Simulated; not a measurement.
# C₆H₄AlF₇O₂: a spread of methods and bases, part 2 of 2

Gaussian basis; the settings change from run to run.

### 5 PBE/def2-mTZVPP

Set apart from the defaults: charge -1, multiplicity 2, restricted open-shell orbitals, a grid of angular degree 47, D4 dispersion, relativity set to none.

Contents of in.yaml:

```yaml
crystal:
  periodic: [false, false, false]
  atoms:
    - {symbol: C, position_ang: [-1.705006, -0.955021, 2.648914]}
    - {symbol: Al, position_ang: [-0.117274, -0.231421, 1.827855]}
    - {symbol: F, position_ang: [1.215778, 0.216349, 2.701125]}
    - {symbol: O, position_ang: [-0.465031, 1.194227, 0.707019]}
    - {symbol: C, position_ang: [-0.083695, 1.319041, -0.485820]}
    - {symbol: C, position_ang: [-0.420174, 2.684326, -1.101616]}
    - {symbol: F, position_ang: [-1.739002, 2.855452, -1.111225]}
    - {symbol: F, position_ang: [0.024113, 2.788197, -2.351723]}
    - {symbol: F, position_ang: [0.128327, 3.653576, -0.379732]}
    - {symbol: C, position_ang: [0.562520, 0.357179, -1.251267]}
    - {symbol: C, position_ang: [0.809689, -0.898756, -0.712536]}
    - {symbol: C, position_ang: [1.460969, -1.985665, -1.579055]}
    - {symbol: F, position_ang: [1.765765, -1.535773, -2.793849]}
    - {symbol: F, position_ang: [0.623944, -3.010743, -1.710898]}
    - {symbol: F, position_ang: [2.574306, -2.418498, -1.000614]}
    - {symbol: O, position_ang: [0.531994, -1.280611, 0.454041]}
    - {symbol: H, position_ang: [-2.477584, -1.190745, 1.911634]}
    - {symbol: H, position_ang: [-1.485014, -1.874844, 3.198200]}
    - {symbol: H, position_ang: [-2.139141, -0.250938, 3.364442]}
    - {symbol: H, position_ang: [0.842513, 0.573965, -2.268595]}
basis:
  gaussian: {orbitals: def2-mTZVPP, final_grid: {core_spheres: 20, valence_spheres: 16, degree: 47}}
total_charge: -1
magnetization: {spin_polarized: false, initial_magnetization: 1}
hamiltonian: {xc: {name: PBE}, dispersion: d4, pseudopotentials: {relativity: none}}
output: {forces: true}
```

The run is started by

```bash
$ dft run in.yaml --threads 11 --pin off --events-out ev --progress --plain --max-ram 174080MiB --backend cuda --devices 0, --max-vram 75GiB
```

The program printed, cut to the lines that bear on the results:

```text
Functional definition: PBE
  name "PBE"
  cite "Perdew, Burke & Ernzerhof, Phys. Rev. Lett. 77, 3865 (1996) doi:10.1103/PhysRevLett.77.3865"
  parent pbe
[...]
2933 factors; their error is unknown
[...]
mean field -35981.16553619 eV, -1322.2834445450 hartree, gradient 6.6e-5 eV, S^2 0.750000; 0 other end points of the search recorded, 0 dependent functions left out
[...]
reference -35981.16558917 eV, -1322.2834464919 hartree; 67, 66 occupied and 305, 306 virtual orbitals, 2933 factors
Total energy: -35981.80091240 eV, -1322.3067941900 hartree
Atom 0 at    -1.705006    -0.955021     2.648914 Å, force    -0.125438    -0.085259     0.340133 eV/Å
Atom 1 at    -0.117274    -0.231421     1.827855 Å, force    -0.095463     0.208521    -2.416697 eV/Å
Atom 2 at     1.215778     0.216349     2.701125 Å, force     0.838072     0.227618     1.076141 eV/Å
[...]
Atom 10 at     0.809689    -0.898756    -0.712536 Å, force     1.285537     0.471688    -3.965369 eV/Å
Atom 11 at     1.460969    -1.985665    -1.579055 Å, force    -1.499447     2.913604     1.732436 eV/Å
Atom 12 at     1.765765    -1.535773    -2.793849 Å, force     0.534549     0.192807    -1.652651 eV/Å
Atom 13 at     0.623944    -3.010743    -1.710898 Å, force    -0.800115    -1.938535    -0.414433 eV/Å
Atom 14 at     2.574306    -2.418498    -1.000614 Å, force     1.703743    -1.167250     0.513347 eV/Å
Atom 15 at     0.531994    -1.280611     0.454041 Å, force    -1.064720    -1.429493     4.214074 eV/Å
Atom 16 at    -2.477584    -1.190745     1.911634 Å, force    -0.104609    -0.018972    -0.226465 eV/Å
Atom 17 at    -1.485014    -1.874844     3.198200 Å, force     0.016751    -0.263039     0.166329 eV/Å
Atom 18 at    -2.139141    -0.250938     3.364442 Å, force    -0.156901     0.168008     0.210470 eV/Å
Atom 19 at     0.842513     0.573965    -2.268595 Å, force     0.076817     0.060486    -0.288864 eV/Å
Dipole moment:    -0.169464    -0.024499    -0.427532 e Å
```

Run time: 6.5 s. Hardware: 1 × H100 with 11 threads of AMD EPYC 7R13, shared host.

Largest force 4.576 eV/Å.

### 6 revPBE/def2-TZVPP

Options: multiplicity 3, the search for lower states set to full.

Edit in.yaml of step 5 so:

```diff
@@ -24,6 +24,5 @@
 basis:
-  gaussian: {orbitals: def2-mTZVPP, final_grid: {core_spheres: 20, valence_spheres: 16, degree: 47}}
-total_charge: -1
-magnetization: {spin_polarized: false, initial_magnetization: 1}
-hamiltonian: {xc: {name: PBE}, dispersion: d4, pseudopotentials: {relativity: none}}
-output: {forces: true}
+  gaussian: {orbitals: def2-TZVPP}
+magnetization: {spin_polarized: true, initial_magnetization: 2}
+hamiltonian: {xc: {name: revPBE}}
+scf: {lower_state_search: full}
```

The command is unchanged.

The program printed, cut to the lines that bear on the results:

```text
Functional definition: revPBE
  name "revPBE"
  cite "Zhang & Yang, Phys. Rev. Lett. 80, 890 (1998) doi:10.1103/PhysRevLett.80.890"
  cite "Perdew, Burke & Ernzerhof, Phys. Rev. Lett. 77, 3865 (1996) doi:10.1103/PhysRevLett.77.3865"
[...]
2979 factors; their error is unknown
[...]
mean field -35999.86606794 eV, -1322.9706764113 hartree, gradient 3.8e-5 eV, S^2 2.003844; 11 other end points of the search recorded, 0 dependent functions left out
reference -35999.86613370 eV, -1322.9706788276 hartree; 67, 65 occupied and 496, 498 virtual orbitals, 2979 factors
Total energy: -35999.86613370 eV, -1322.9706788276 hartree
```

Wall time 20 s (1 × H100 with 11 threads of AMD EPYC 7R13, shared host).

⟨S²⟩ 2.004.

### 7 B97/aug-cc-pVTZ

Options: high accuracy.

Edit in.yaml of step 6 so:

```diff
@@ -24,5 +24,5 @@
 basis:
-  gaussian: {orbitals: def2-TZVPP}
-magnetization: {spin_polarized: true, initial_magnetization: 2}
-hamiltonian: {xc: {name: revPBE}}
-scf: {lower_state_search: full}
+  gaussian: {orbitals: aug-cc-pVTZ}
+hamiltonian: {xc: {name: B97}}
+accuracy: high
+output: {forces: true}
```

Same command.

The program printed, cut to the lines that bear on the results:

```text
Functional definition: B97
  name "B97"
  cite "Becke, J. Chem. Phys. 107, 8554 (1997) doi:10.1063/1.475007"
[...]
      + integral(e_c_pw_opposite_spin*poly(b97_u_opposite, cos0, cos1, cos2))
12859 factors; integrals over basis functions are off by at most 8.2e-8 eV
[...]
mean field -36002.05556081 eV, -1323.0511387900 hartree, gradient 8.8e-8 eV, S^2 0.000000; 0 other end points of the search recorded, 0 dependent functions left out
[...]
reference -36002.05556734 eV, -1323.0511390300 hartree; 66, 66 occupied and 766, 766 virtual orbitals, 12859 factors
Total energy: -36002.05556734 eV, -1323.0511390300 hartree
Atom 0 at    -1.705006    -0.955021     2.648914 Å, force    -0.107603    -0.050375     0.069138 eV/Å
Atom 1 at    -0.117274    -0.231421     1.827855 Å, force    -0.305567    -0.128405     0.051611 eV/Å
[...]
Atom 10 at     0.809689    -0.898756    -0.712536 Å, force     0.052696     0.011364    -0.142616 eV/Å
Atom 11 at     1.460969    -1.985665    -1.579055 Å, force    -0.037610     0.087001     0.038100 eV/Å
Atom 12 at     1.765765    -1.535773    -2.793849 Å, force     0.118079     0.122596    -0.423542 eV/Å
Atom 13 at     0.623944    -3.010743    -1.710898 Å, force    -0.284480    -0.370666    -0.060219 eV/Å
Atom 14 at     2.574306    -2.418498    -1.000614 Å, force     0.399203    -0.162485     0.188305 eV/Å
Atom 15 at     0.531994    -1.280611     0.454041 Å, force    -0.021998    -0.255795     0.240069 eV/Å
Atom 16 at    -2.477584    -1.190745     1.911634 Å, force    -0.034049    -0.013079    -0.006387 eV/Å
Atom 17 at    -1.485014    -1.874844     3.198200 Å, force    -0.009181    -0.028926     0.020903 eV/Å
Atom 18 at    -2.139141    -0.250938     3.364442 Å, force    -0.025025     0.010443     0.024928 eV/Å
Atom 19 at     0.842513     0.573965    -2.268595 Å, force    -0.001125    -0.001576     0.011107 eV/Å
Dipole moment:    -0.215135    -0.033419    -0.520606 e Å
```

Wall time 26 s (1 × H100 with 11 threads of AMD EPYC 7R13, shared host); peak host memory 4.1 GiB.

Largest force 0.528 eV/Å, dipole 2.71 D.

### 8 revPBE0/cc-pVDZ

Options: density fitting with def2-universal-jkfit, D4 dispersion.

Edit in.yaml of step 7 so:

```diff
@@ -24,5 +24,3 @@
 basis:
-  gaussian: {orbitals: aug-cc-pVTZ}
-hamiltonian: {xc: {name: B97}}
-accuracy: high
-output: {forces: true}
+  gaussian: {orbitals: cc-pVDZ, fitting: {mean_field: def2-universal-jkfit}}
+hamiltonian: {xc: {name: revPBE0}, dispersion: d4}
```

The run is started by

```bash
$ dft run in.yaml --threads 11 --pin off --events-out ev --progress --plain --max-ram 174080MiB --backend cpu
```

The program printed, cut to the lines that bear on the results:

```text
Functional definition: revPBE0
  name "revPBE0"
  cite "Zhang & Yang, Phys. Rev. Lett. 80, 890 (1998) doi:10.1103/PhysRevLett.80.890"
  cite "Adamo & Barone, J. Chem. Phys. 110, 6158 (1999) doi:10.1063/1.478522"
  cite "Perdew, Burke & Ernzerhof, Phys. Rev. Lett. 77, 3865 (1996) doi:10.1103/PhysRevLett.77.3865"
[...]
1343 factors; integrals over basis functions are off by at most 2.4e-1 eV
[...]
mean field -35986.65757821 eV, -1322.4852733666 hartree, gradient 7.7e-5 eV, S^2 0.000000; 0 other end points of the search recorded, 0 dependent functions left out
reference -35986.65762038 eV, -1322.4852749163 hartree; 66, 66 occupied and 182, 182 virtual orbitals, 1343 factors
Total energy: -35988.01182471 eV, -1322.5350410075 hartree
```

It took 2.6 s on 11 threads of AMD EPYC 7R13, shared host.

### 9 revPBE0/cc-pVTZ

This run has unrestricted orbitals, density fitting with cc-pVTZ-jkfit, D4 dispersion.

Edit in.yaml of step 8 so:

```diff
@@ -24,3 +24,4 @@
 basis:
-  gaussian: {orbitals: cc-pVDZ, fitting: {mean_field: def2-universal-jkfit}}
+  gaussian: {orbitals: cc-pVTZ, fitting: {mean_field: cc-pVTZ-jkfit}}
+magnetization: {spin_polarized: true, initial_magnetization: 0}
 hamiltonian: {xc: {name: revPBE0}, dispersion: d4}
```

The run is started by

```bash
$ dft run in.yaml --threads 11 --pin off --events-out ev --progress --plain --max-ram 174080MiB --backend cuda --devices 0, --max-vram 75GiB
```

The program printed, cut to the lines that bear on the results:

```text
Functional definition: revPBE0
  name "revPBE0"
  cite "Zhang & Yang, Phys. Rev. Lett. 80, 890 (1998) doi:10.1103/PhysRevLett.80.890"
  cite "Adamo & Barone, J. Chem. Phys. 110, 6158 (1999) doi:10.1063/1.478522"
  cite "Perdew, Burke & Ernzerhof, Phys. Rev. Lett. 77, 3865 (1996) doi:10.1103/PhysRevLett.77.3865"
[...]
1426 factors; integrals over basis functions are off by at most 8.4e-1 eV
[...]
mean field -35996.41088425 eV, -1322.8437007526 hartree, gradient 7.8e-5 eV, S^2 0.000000; 0 other end points of the search recorded, 0 dependent functions left out
reference -35996.41093060 eV, -1322.8437024561 hartree; 66, 66 occupied and 474, 474 virtual orbitals, 1426 factors
Total energy: -35997.76513494 eV, -1322.8934685473 hartree
```

Run time: 4.2 s. Hardware: 1 × H100 with 11 threads of AMD EPYC 7R13, shared host.

⟨S²⟩ 0.000.

### 10 B3LYP5/aug-cc-pVDZ

This run has finite nuclei, high accuracy.

Edit in.yaml of step 9 so:

```diff
@@ -24,4 +24,4 @@
 basis:
-  gaussian: {orbitals: cc-pVTZ, fitting: {mean_field: cc-pVTZ-jkfit}}
-magnetization: {spin_polarized: true, initial_magnetization: 0}
-hamiltonian: {xc: {name: revPBE0}, dispersion: d4}
+  gaussian: {orbitals: aug-cc-pVDZ, nuclear_model: gaussian}
+hamiltonian: {xc: {name: B3LYP5}}
+accuracy: high
```

Launched as before.

The program printed, cut to the lines that bear on the results:

```text
Functional definition: B3LYP5
  name "B3LYP5"
  cite "Stephens, Devlin, Chabalowski & Frisch, J. Phys. Chem. 98, 11623 (1994) doi:10.1021/j100096a001"
  cite "Becke, Phys. Rev. A 38, 3098 (1988) doi:10.1103/PhysRevA.38.3098"
  cite "Lee, Yang & Parr, Phys. Rev. B 37, 785 (1988) doi:10.1103/PhysRevB.37.785"
  cite "Vosko, Wilk & Nusair, Can. J. Phys. 58, 1200 (1980) doi:10.1139/p80-159"
[...]
8129 factors; integrals over basis functions are off by at most 1.4e-8 eV
[...]
mean field -35991.34169765 eV, -1322.6574115812 hartree, gradient 1.0e-8 eV, S^2 0.000000; 0 other end points of the search recorded, 0 dependent functions left out
reference -35991.34177501 eV, -1322.6574144239 hartree; 66, 66 occupied and 342, 342 virtual orbitals, 8129 factors
Total energy: -35991.34177501 eV, -1322.6574144239 hartree
```

Run time: 11 s. Hardware: 1 × H100 with 11 threads of AMD EPYC 7R13, shared host; peak host memory 1.9 GiB.

### 11 All runs side by side

```tsv
level	charge	multiplicity	geometry	functions	energy (eV)	time
BLYP/pcseg-2	0	1	relaxed	540	-36010.085	3.4 s
r2SCAN0/pcseg-2	1	2	scaled	540	-35984.026	22 s
revPBE/aug-cc-pVTZ	0	1	shaken	832	-35994.964	7.5 s
PBE/def2-mTZVPP	-1	2	relaxed	372	-35981.801	6.5 s
revPBE/def2-TZVPP	0	3	relaxed	563	-35999.866	20 s
B97/aug-cc-pVTZ	0	1	relaxed	832	-36002.056	26 s
revPBE0/cc-pVDZ	0	1	relaxed	248	-35988.012	2.6 s
revPBE0/cc-pVTZ	0	1	relaxed	540	-35997.765	4.2 s
B3LYP5/aug-cc-pVDZ	0	1	relaxed	408	-35991.342	11 s
```

### 12 Outcome

What follows sums up all 2 parts.

| quantity | value |
| --- | --- |
| runs | 9 |
| quickest | revPBE0/cc-pVDZ, 2.6 s |
| slowest | B97/aug-cc-pVTZ, 26 s |
| spread of total energies, same state and geometry | 22.1 eV |

What this shows: B97/aug-cc-pVTZ took 10 times as long as revPBE0/cc-pVDZ. The jobs differ in tasks and options as well as level. Total energies at one charge and spin differ by 22 eV between levels, so only differences within one level mean anything. At the PBE0-D4/def2-TZVP geometry and in the same state, runs without warnings or point charges leave forces up to 0.53 eV/Å (B97/aug-cc-pVTZ), against 17.2 eV/Å where the atoms were moved.
